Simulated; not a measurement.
**AlCu: an energy map of one atom**

Aim: for AlCu, map the energy of atom 1 (Al) over a plane.

Computed with an electronic-structure code (DFT PBEsol, scalar-relativistic, plane waves, PAW, unless a step's input says otherwise).

## Step 1: Starting point

It takes space group Pm-3m (No. 221, cubic). The conventional cell has a = 2.998 Å, b = 2.998 Å, c = 2.998 Å, α = 90.00°, β = 90.00°, γ = 90.00°. Al (site symmetry m-3m) is surrounded by 8 Cu at 2.60 Å. Around Cu (site symmetry m-3m) lie 8 Al at 2.60 Å.

As a file:

```xyz
2
Lattice="2.9975 0.0000 0.0000 0.0000 2.9975 0.0000 0.0000 0.0000 2.9975" Properties=species:S:1:pos:R:3 pbc="T T T"
Al    0.0000    0.0000    0.0000
Cu    1.4988    1.4988    1.4988
```

It goes back to an entry of the Materials Project, which need not be the stable form.

No relaxation comes first: the listed cell is the starting point.

## Step 2: The reference cell

Reference values: F = -7113.6241 eV; pressure -4.85 GPa; largest force 0.000 eV/Å; gap on the mesh none (metal). It was computed beforehand with the settings of the runs below.

## Step 3: Next: an energy map of one atom

Atom 1 (Al) is moved by p along (0.000, 1.000, 0.000) and q along (0.000, 0.000, 1.000) (Å), all else fixed; its images in the other cells move with it. Points alike by symmetry are run once.

## Step 4: At p = -0.300, q = -0.300

Contents of input.yaml:

```yaml
crystal:
  lattice:
    - [2.997509, 0.0, 0.0]
    - [0.0, 2.997509, 0.0]
    - [0.0, 0.0, 2.997509]
  atoms:
    - { symbol: Al, position: [0.0, -0.1000831023, -0.1000831023] }
    - { symbol: Cu, position: [0.5, 0.5, 0.5] }
basis:
  ecutwfc: 420
kpoints:
  mp_grid: { grid: [16, 16, 16] }
hamiltonian:
  xc: pbesol
scf:
  occupations: { method: gaussian, width: 0.15 }
output:
  forces: true
  stress: true
  eigenvalues: true
```

Launch:

```console
$ dft run input.yaml --threads 1 --pin off --max-ram 2560MiB --backend cpu --events-out ev --progress --plain --runs-dir out
```

Output (excerpt; [...] marks lines left out):

```text
Warning: RAYON_NUM_THREADS=1 ignored (pool sized by the plan → 1); use --threads N
[...]
Pseudopotentials: kind: paw
Pseudopotential: Al, paw, valence charge 3, recommended cutoff 420 eV (normal), Al.paw
Pseudopotential: Cu, paw, valence charge 19, recommended cutoff 420 eV (normal), Cu.paw
Functional definition: PBEsol
[...]
Crystal: 2 atoms, lattice volume = 26.933 Å³
Basis set: ecut = 420 eV, 515 PW (Γ), exchange–correlation on 48×48×48 points (8 copies of the dense FFT grid, shifted against one another)
Bands: 15, of which v1, the nominal top of the filled ones, is band 11 counted from 1 (10 counted from 0)
Symmetry: 4 space group operations
Space group: Amm2 (ITA 38), of the structure as read, at distance tolerance 3.0e-5 Å
k-points: 657 of 4096 (time reversal used)
[...]
SCF iter   1: F=—  HF=-7113.238952 eV  |F-HF|=—  |Δ(HF+E_count)|=         —  Δρ=1.46e-2  dr2=2.88e-2  ethr=1.77e-3  ⟨swp⟩=4.2  Hψ=44114  notcnv=0
[...]
SCF iter   6: F=-7113.232720 eV  HF=-7113.232720 eV  |F-HF|=5.07e-10  |Δ(HF+E_count)|=   4.75e-9  Δρ=1.45e-6  dr2=7.24e-10  ethr=8.61e-11  ⟨swp⟩=2.2  Hψ=33728  notcnv=0
[...]
SCF converged after 6 iterations
Free energy (F): -7113.232720 eV
[...]
E sigma→0 (E₀):  -7113.229324 eV
Entropy (-TS):   -0.006792 eV (-3.396 meV/atom)
Fermi energy:    12.866900 eV
[...]
--- Forces (eV/Å), atoms counted from 1 ---
  atom   1  Al     0.00000000     1.50085601     1.50085601
  atom   2  Cu     0.00000000    -1.50083122    -1.50083122
[...]
--- Stress (GPa, compression-positive) ---
        6.872892      -0.000000      -0.000000
       -0.000000       2.095623       9.395375
        0.000000       9.395375       2.095623
  P = ⅓ Tr σ = 3.6880 GPa (36.880 kbar)
--- Band table (eV; the first three rows and the last of 657) ---
  k-point 0: bands = ["-100.8859", "-58.4294", "-58.4155", "-58.3562", "1.4373", "7.8158", "7.8897", "8.7788", "8.9430", "8.9608", "16.7394", "16.8096", "16.9762", "19.2671", "19.3149"]
[...]
```

Wall time 9.8 s (1 thread of Intel Xeon 6975P-C (Granite Rapids), shared host); peak memory 0.62 GiB.

## Step 5: At p = -0.300, q = 0.000

Edit input.yaml of step 4 so:

```diff
@@ -6,3 +6,3 @@
   atoms:
-    - { symbol: Al, position: [0.0, -0.1000831023, -0.1000831023] }
+    - { symbol: Al, position: [0.0, -0.1000831023, 0.0] }
     - { symbol: Cu, position: [0.5, 0.5, 0.5] }
```

Launch:

```console
$ dft run input.yaml --threads 1 --pin off --max-ram 2560MiB --backend cpu --events-out ev --progress --plain --runs-dir out
```

Output (excerpt; [...] marks lines left out):

```text
Warning: RAYON_NUM_THREADS=1 ignored (pool sized by the plan → 1); use --threads N
[...]
Pseudopotentials: kind: paw
Pseudopotential: Al, paw, valence charge 3, recommended cutoff 420 eV (normal), Al.paw
Pseudopotential: Cu, paw, valence charge 19, recommended cutoff 420 eV (normal), Cu.paw
Functional definition: PBEsol
[...]
Crystal: 2 atoms, lattice volume = 26.933 Å³
Basis set: ecut = 420 eV, 515 PW (Γ), exchange–correlation on 48×48×48 points (8 copies of the dense FFT grid, shifted against one another)
Bands: 15, of which v1, the nominal top of the filled ones, is band 11 counted from 1 (10 counted from 0)
Symmetry: 8 space group operations
Space group: P4mm (ITA 99), of the structure as read, at distance tolerance 3.0e-5 Å
k-points: 405 of 4096 (time reversal used)
[...]
SCF iter   1: F=—  HF=-7113.464816 eV  |F-HF|=—  |Δ(HF+E_count)|=         —  Δρ=1.57e-2  dr2=3.38e-2  ethr=1.77e-3  ⟨swp⟩=4.1  Hψ=27140  notcnv=0
[...]
SCF iter   6: F=-7113.457766 eV  HF=-7113.457766 eV  |F-HF|=1.22e-9  |Δ(HF+E_count)|=   3.16e-9  Δρ=2.28e-6  dr2=1.49e-9  ethr=1.30e-10  ⟨swp⟩=2.4  Hψ=21361  notcnv=0
[...]
SCF converged after 6 iterations
Free energy (F): -7113.457766 eV
[...]
E sigma→0 (E₀):  -7113.454328 eV
Entropy (-TS):   -0.006875 eV (-3.438 meV/atom)
Fermi energy:    12.911401 eV
[...]
--- Forces (eV/Å), atoms counted from 1 ---
  atom   1  Al    -0.00000000     1.11030767     0.00000000
  atom   2  Cu     0.00000000    -1.11025668     0.00000000
[...]
--- Stress (GPa, compression-positive) ---
        0.147120       0.000000       0.000000
        0.000000      -2.858394       0.000000
        0.000000       0.000000       0.147120
  P = ⅓ Tr σ = -0.8547 GPa (-8.547 kbar)
--- Band table (eV; the first three rows and the last of 405) ---
  k-point 0: bands = ["-100.7902", "-58.3148", "-58.3148", "-58.2795", "1.4442", "7.9508", "8.0086", "8.9719", "9.0341", "9.0341", "16.7449", "16.7449", "16.8989", "19.2455", "19.3055"]
[...]
```

It took 6.2 s on 1 thread of Intel Xeon 6975P-C (Granite Rapids), shared host; peak memory 0.51 GiB.

## Step 6: At p = -0.300, q = -0.150

Edit input.yaml of step 5 so:

```diff
@@ -6,3 +6,3 @@
   atoms:
-    - { symbol: Al, position: [0.0, -0.1000831023, 0.0] }
+    - { symbol: Al, position: [0.0, -0.1000831023, -0.0500415512] }
     - { symbol: Cu, position: [0.5, 0.5, 0.5] }
@@ -20 +20,5 @@
   eigenvalues: true
+  write_density: true
+  write_potential: true
+  elf: true
+  volumetric_format: npy
```

Launch:

```console
$ dft run input.yaml --threads 1 --pin off --max-ram 2560MiB --backend cpu --events-out ev --progress --plain --runs-dir out
```

Output:

```text
[... 31 lines left out ...]
SCF 1 converged in 6 iterations: F = -7113.401582 eV  dr2 = 1.70e-9
SCF converged after 6 iterations
Free energy (F): -7113.401582 eV
Harris-Foulkes:  -7113.401582 eV  (|F-HF|=1.44e-9)
Internal energy: -7113.394769 eV  (E = F + TS)
E sigma→0 (E₀):  -7113.398176 eV
Entropy (-TS):   -0.006813 eV (-3.407 meV/atom)
Fermi energy:    12.900010 eV
--- Per-component energies (eV) ---
  E_band       = -435.193648
  E_kinetic    = 324.708482
  E_local      = -5226.265358  (includes V_loc(G=0)·N_el)
  E_nonlocal   = 399.264949
  E_hartree    = 2331.416434
  E_xc         = -129.506411
  E_vxc        = -145.985325  (∫ρ·V_xc dr)
  E_paw        = -2079.225410  (= ΣΔE_a)
  E_vpaw       = -449.748316  (= ΣTr[D̂ρ^β])
  E_aug_tail   = 0.000290  (compensation charges beyond the density's cutoff)
  E_ewald      = -2734.013086
  E_core_change = 0.225341  (= ΣΔE_core)
  E_smearing   = -0.006813  (= −TS)
  E_closure    = 0.000000  (closes the sum)
  Σ components = -7113.401582   (vs F -7113.401582, Δ=0.00e0)
--- Forces (eV/Å), atoms counted from 1 ---
  atom   1  Al     0.00000000     1.20756689     0.74976388
  atom   2  Cu     0.00000000    -1.20753362    -0.74981222
  max |Σ_I F_I| component: 4.83e-5 eV/Å
--- Stress (GPa, compression-positive) ---
        1.834560       0.000000       0.000000
        0.000000      -1.619488       4.838228
        0.000000       4.838227       0.672755
  P = ⅓ Tr σ = 0.2959 GPa (2.959 kbar)
--- Band table (eV; the first three rows and the last of 1170) ---
  k-point 0: bands = ["-100.8149", "-58.3442", "-58.3401", "-58.3000", "1.4426", "7.9192", "7.9744", "8.9167", "9.0104", "9.0208", "16.7441", "16.7718", "16.9109", "19.2538", "19.3067"]
  k-point 1: bands = ["-100.8148", "-58.3442", "-58.3403", "-58.3000", "1.5086", "7.9245", "7.9826", "8.9021", "8.9929", "9.0181", "15.9369", "16.8242", "17.0319", "19.2909", "19.9333"]
  k-point 2: bands = ["-100.8148", "-58.3442", "-58.3410", "-58.3001", "1.7060", "7.9333", "8.0056", "8.8565", "8.9443", "9.0156", "14.5321", "17.0605", "17.2664", "19.3622", "20.7756"]
  k-point 1169: bands = ["-100.8138", "-58.3510", "-58.3468", "-58.3066", "7.3734", "7.4720", "7.4871", "9.3798", "9.4110", "13.2191", "13.2805", "13.6953", "14.5150", "15.2908", "15.5676"]
```

Run time: 24 s. Hardware: 1 thread of Intel Xeon 6975P-C (Granite Rapids), shared host; peak memory 0.83 GiB.

Density in a lattice plane of the grid's cell (edges 3.00 and 3.00 Å, at 0.500 of the third edge), which holds Cu.

Values in e/Å³, 12 rows by 12 columns:
```
 0.21  0.21  0.21  0.22  0.23  0.25  0.26  0.25  0.23  0.22  0.21  0.21
 0.22  0.22  0.24  0.27  0.32  0.40  0.43  0.40  0.32  0.27  0.24  0.22
 0.22  0.24  0.28  0.38  0.64  1.19  1.51  1.19  0.64  0.38  0.28  0.24
 0.22  0.24  0.33  0.65  1.85  5.01  7.19  5.01  1.85  0.65  0.33  0.24
 0.20  0.25  0.40  1.19  5.01 19.76 31.66 19.76  5.01  1.19  0.40  0.25
 0.17  0.26  0.43  1.50  7.19 31.65 52.09 31.65  7.19  1.50  0.43  0.26
 0.18  0.23  0.38  1.17  5.00 19.76 31.66 19.76  5.00  1.17  0.38  0.23
 0.19  0.21  0.29  0.61  1.82  5.00  7.19  5.00  1.82  0.61  0.29  0.21
 0.18  0.20  0.24  0.34  0.61  1.17  1.49  1.17  0.61  0.34  0.24  0.20
 0.18  0.19  0.21  0.24  0.30  0.37  0.41  0.37  0.30  0.24  0.21  0.19
 0.19  0.19  0.20  0.21  0.22  0.23  0.25  0.23  0.22  0.21  0.20  0.19
 0.20  0.20  0.20  0.20  0.20  0.18  0.17  0.18  0.20  0.20  0.20  0.20
```
Columns run along the first of these edges and rows up along the second, over one cell in 12 and 12 even steps from the bottom left corner. Atoms in the plane (fractional): Cu at (0.50, 0.50).

ELF in the same plane.

Values, 12 rows by 12 columns:
```
0.50 0.50 0.49 0.44 0.36 0.29 0.27 0.29 0.36 0.44 0.49 0.50
0.51 0.50 0.46 0.36 0.26 0.21 0.19 0.21 0.26 0.36 0.46 0.50
0.48 0.46 0.37 0.25 0.20 0.20 0.20 0.20 0.20 0.25 0.37 0.46
0.43 0.38 0.27 0.20 0.21 0.28 0.33 0.28 0.21 0.20 0.27 0.38
0.37 0.30 0.21 0.20 0.28 0.55 0.71 0.55 0.28 0.20 0.21 0.30
0.33 0.26 0.19 0.20 0.33 0.71 0.88 0.71 0.33 0.20 0.19 0.26
0.32 0.27 0.19 0.19 0.28 0.56 0.71 0.56 0.28 0.19 0.19 0.27
0.35 0.31 0.22 0.18 0.20 0.28 0.34 0.28 0.20 0.18 0.22 0.31
0.40 0.38 0.30 0.21 0.18 0.19 0.20 0.19 0.18 0.21 0.30 0.38
0.45 0.43 0.39 0.30 0.22 0.18 0.18 0.18 0.22 0.30 0.39 0.43
0.47 0.46 0.45 0.40 0.32 0.26 0.24 0.26 0.32 0.40 0.45 0.46
0.48 0.48 0.48 0.44 0.38 0.34 0.32 0.34 0.38 0.44 0.48 0.48
```
Columns run along the first of these edges and rows up along the second, over one cell in 12 and 12 even steps from the bottom left corner. Atoms in the plane (fractional): Cu at (0.50, 0.50).

Both are smooth fields of the valence electrons: close to the nuclei they are not physical.

Maxima of ELF outside the ion cores: 0.60 on the Al–Cu line, 1.0 Å from Al; 0.54 on the Al–Al line, 1.1 Å from Al.

## Step 7: At p = -0.150, q = 0.000

Edit input.yaml of step 6 so:

```diff
@@ -6,3 +6,3 @@
   atoms:
-    - { symbol: Al, position: [0.0, -0.1000831023, -0.0500415512] }
+    - { symbol: Al, position: [0.0, -0.0500415512, 0.0] }
     - { symbol: Cu, position: [0.5, 0.5, 0.5] }
@@ -20,5 +20 @@
   eigenvalues: true
-  write_density: true
-  write_potential: true
-  elf: true
-  volumetric_format: npy
```

Launch:

```console
$ dft run input.yaml --threads 1 --pin off --max-ram 2560MiB --backend cpu --events-out ev --progress --plain --runs-dir out
```

Output (excerpt; [...] marks lines left out):

```text
Warning: RAYON_NUM_THREADS=1 ignored (pool sized by the plan → 1); use --threads N
[...]
Pseudopotentials: kind: paw
Pseudopotential: Al, paw, valence charge 3, recommended cutoff 420 eV (normal), Al.paw
Pseudopotential: Cu, paw, valence charge 19, recommended cutoff 420 eV (normal), Cu.paw
Functional definition: PBEsol
[...]
Crystal: 2 atoms, lattice volume = 26.933 Å³
Basis set: ecut = 420 eV, 515 PW (Γ), exchange–correlation on 48×48×48 points (8 copies of the dense FFT grid, shifted against one another)
Bands: 15, of which v1, the nominal top of the filled ones, is band 11 counted from 1 (10 counted from 0)
Symmetry: 8 space group operations
Space group: P4mm (ITA 99), of the structure as read, at distance tolerance 3.0e-5 Å
k-points: 405 of 4096 (time reversal used)
[...]
SCF iter   1: F=—  HF=-7113.589771 eV  |F-HF|=—  |Δ(HF+E_count)|=         —  Δρ=1.59e-2  dr2=3.43e-2  ethr=1.77e-3  ⟨swp⟩=4.1  Hψ=27134  notcnv=0
[...]
SCF iter   6: F=-7113.582628 eV  HF=-7113.582628 eV  |F-HF|=1.53e-9  |Δ(HF+E_count)|=  8.39e-10  Δρ=2.13e-6  dr2=2.12e-9  ethr=1.11e-10  ⟨swp⟩=2.3  Hψ=21321  notcnv=0
[...]
SCF converged after 6 iterations
Free energy (F): -7113.582628 eV
[...]
E sigma→0 (E₀):  -7113.579284 eV
Entropy (-TS):   -0.006687 eV (-3.344 meV/atom)
Fermi energy:    12.944475 eV
[...]
--- Forces (eV/Å), atoms counted from 1 ---
  atom   1  Al    -0.00000000     0.55409235     0.00000000
  atom   2  Cu     0.00000000    -0.55416691     0.00000000
[...]
--- Stress (GPa, compression-positive) ---
       -3.585916       0.000000       0.000000
        0.000000      -4.315724       0.000000
        0.000000       0.000000      -3.585916
  P = ⅓ Tr σ = -3.8292 GPa (-38.292 kbar)
--- Band table (eV; the first three rows and the last of 405) ---
  k-point 0: bands = ["-100.7258", "-58.2409", "-58.2409", "-58.2320", "1.4522", "8.0572", "8.0712", "9.0822", "9.0975", "9.0975", "16.7570", "16.7570", "16.7978", "19.2615", "19.2752"]
[...]
```

Wall time 6.1 s (1 thread of Intel Xeon 6975P-C (Granite Rapids), shared host); peak memory 0.52 GiB.

## Step 8: At p = -0.150, q = -0.150

Edit input.yaml of step 7 so:

```diff
@@ -6,3 +6,3 @@
   atoms:
-    - { symbol: Al, position: [0.0, -0.0500415512, 0.0] }
+    - { symbol: Al, position: [0.0, -0.0500415512, -0.0500415512] }
     - { symbol: Cu, position: [0.5, 0.5, 0.5] }
```

Launch:

```console
$ dft run input.yaml --threads 1 --pin off --max-ram 2560MiB --backend cpu --events-out ev --progress --plain --runs-dir out
```

Output (excerpt; [...] marks lines left out):

```text
Warning: RAYON_NUM_THREADS=1 ignored (pool sized by the plan → 1); use --threads N
[...]
Pseudopotentials: kind: paw
Pseudopotential: Al, paw, valence charge 3, recommended cutoff 420 eV (normal), Al.paw
Pseudopotential: Cu, paw, valence charge 19, recommended cutoff 420 eV (normal), Cu.paw
Functional definition: PBEsol
[...]
Crystal: 2 atoms, lattice volume = 26.933 Å³
Basis set: ecut = 420 eV, 515 PW (Γ), exchange–correlation on 48×48×48 points (8 copies of the dense FFT grid, shifted against one another)
Bands: 15, of which v1, the nominal top of the filled ones, is band 11 counted from 1 (10 counted from 0)
Symmetry: 4 space group operations
Space group: Amm2 (ITA 38), of the structure as read, at distance tolerance 3.0e-5 Å
k-points: 657 of 4096 (time reversal used)
[...]
the search or the solves at the SCF's close seem to have found levels that the self-consistency loop had missed (the run counts 1). By its estimate they hold under 1e-12 electrons; where the run keeps them, the occupations were computed again with them
[...]
SCF converged after 6 iterations
Free energy (F): -7113.537418 eV
[...]
E sigma→0 (E₀):  -7113.534042 eV
Entropy (-TS):   -0.006751 eV (-3.376 meV/atom)
Fermi energy:    12.933446 eV
[...]
--- Forces (eV/Å), atoms counted from 1 ---
  atom   1  Al     0.00000000     0.60317974     0.60317974
  atom   2  Cu     0.00000000    -0.60323201    -0.60323201
[...]
--- Stress (GPa, compression-positive) ---
       -2.222483      -0.000000      -0.000000
       -0.000000      -3.061704       2.481063
        0.000000       2.481063      -3.061704
  P = ⅓ Tr σ = -2.7820 GPa (-27.820 kbar)
--- Band table (eV; the first three rows and the last of 657) ---
  k-point 0: bands = ["-100.7487", "-58.2674", "-58.2657", "-58.2502", "1.4499", "8.0263", "8.0414", "9.0350", "9.0749", "9.0825", "16.7543", "16.7753", "16.8147", "19.2656", "19.2786"]
[...]
```

It took 14 s on 1 thread of Intel Xeon 6975P-C (Granite Rapids), shared host; peak memory 0.64 GiB.

## Step 9: The scan collected

Energy above the undisturbed cell in eV/cell; points alike by symmetry are filled in, and a dash was not computed:

```
 p \ q  -0.300  -0.150  0.000  0.150  0.300
-0.300   0.391   0.223  0.166  0.223  0.391
-0.150   0.223   0.087  0.042  0.087  0.223
 0.000   0.166   0.042  0.000  0.042  0.166
 0.150   0.223   0.087  0.042  0.087  0.223
 0.300   0.391   0.223  0.166  0.223  0.391
```

Pressure in GPa:

```csv
p \ q,-0.300,-0.150,0.000,0.150,0.300
-0.300,3.7,0.3,-0.9,0.3,3.7
-0.150,0.3,-2.8,-3.8,-2.8,0.3
0.000,-0.9,-3.8,-4.8,-3.8,-0.9
0.150,0.3,-2.8,-3.8,-2.8,0.3
0.300,3.7,0.3,-0.9,0.3,3.7
```

## Step 10: What came out

```
                         quantity                                       value
                    highest point  0.391 eV/cell at (p, q) = (-0.300, -0.300)
lowest point away from the origin            0.042 eV/cell at (-0.150, 0.000)
```

In words: No computed point lies below the origin. 
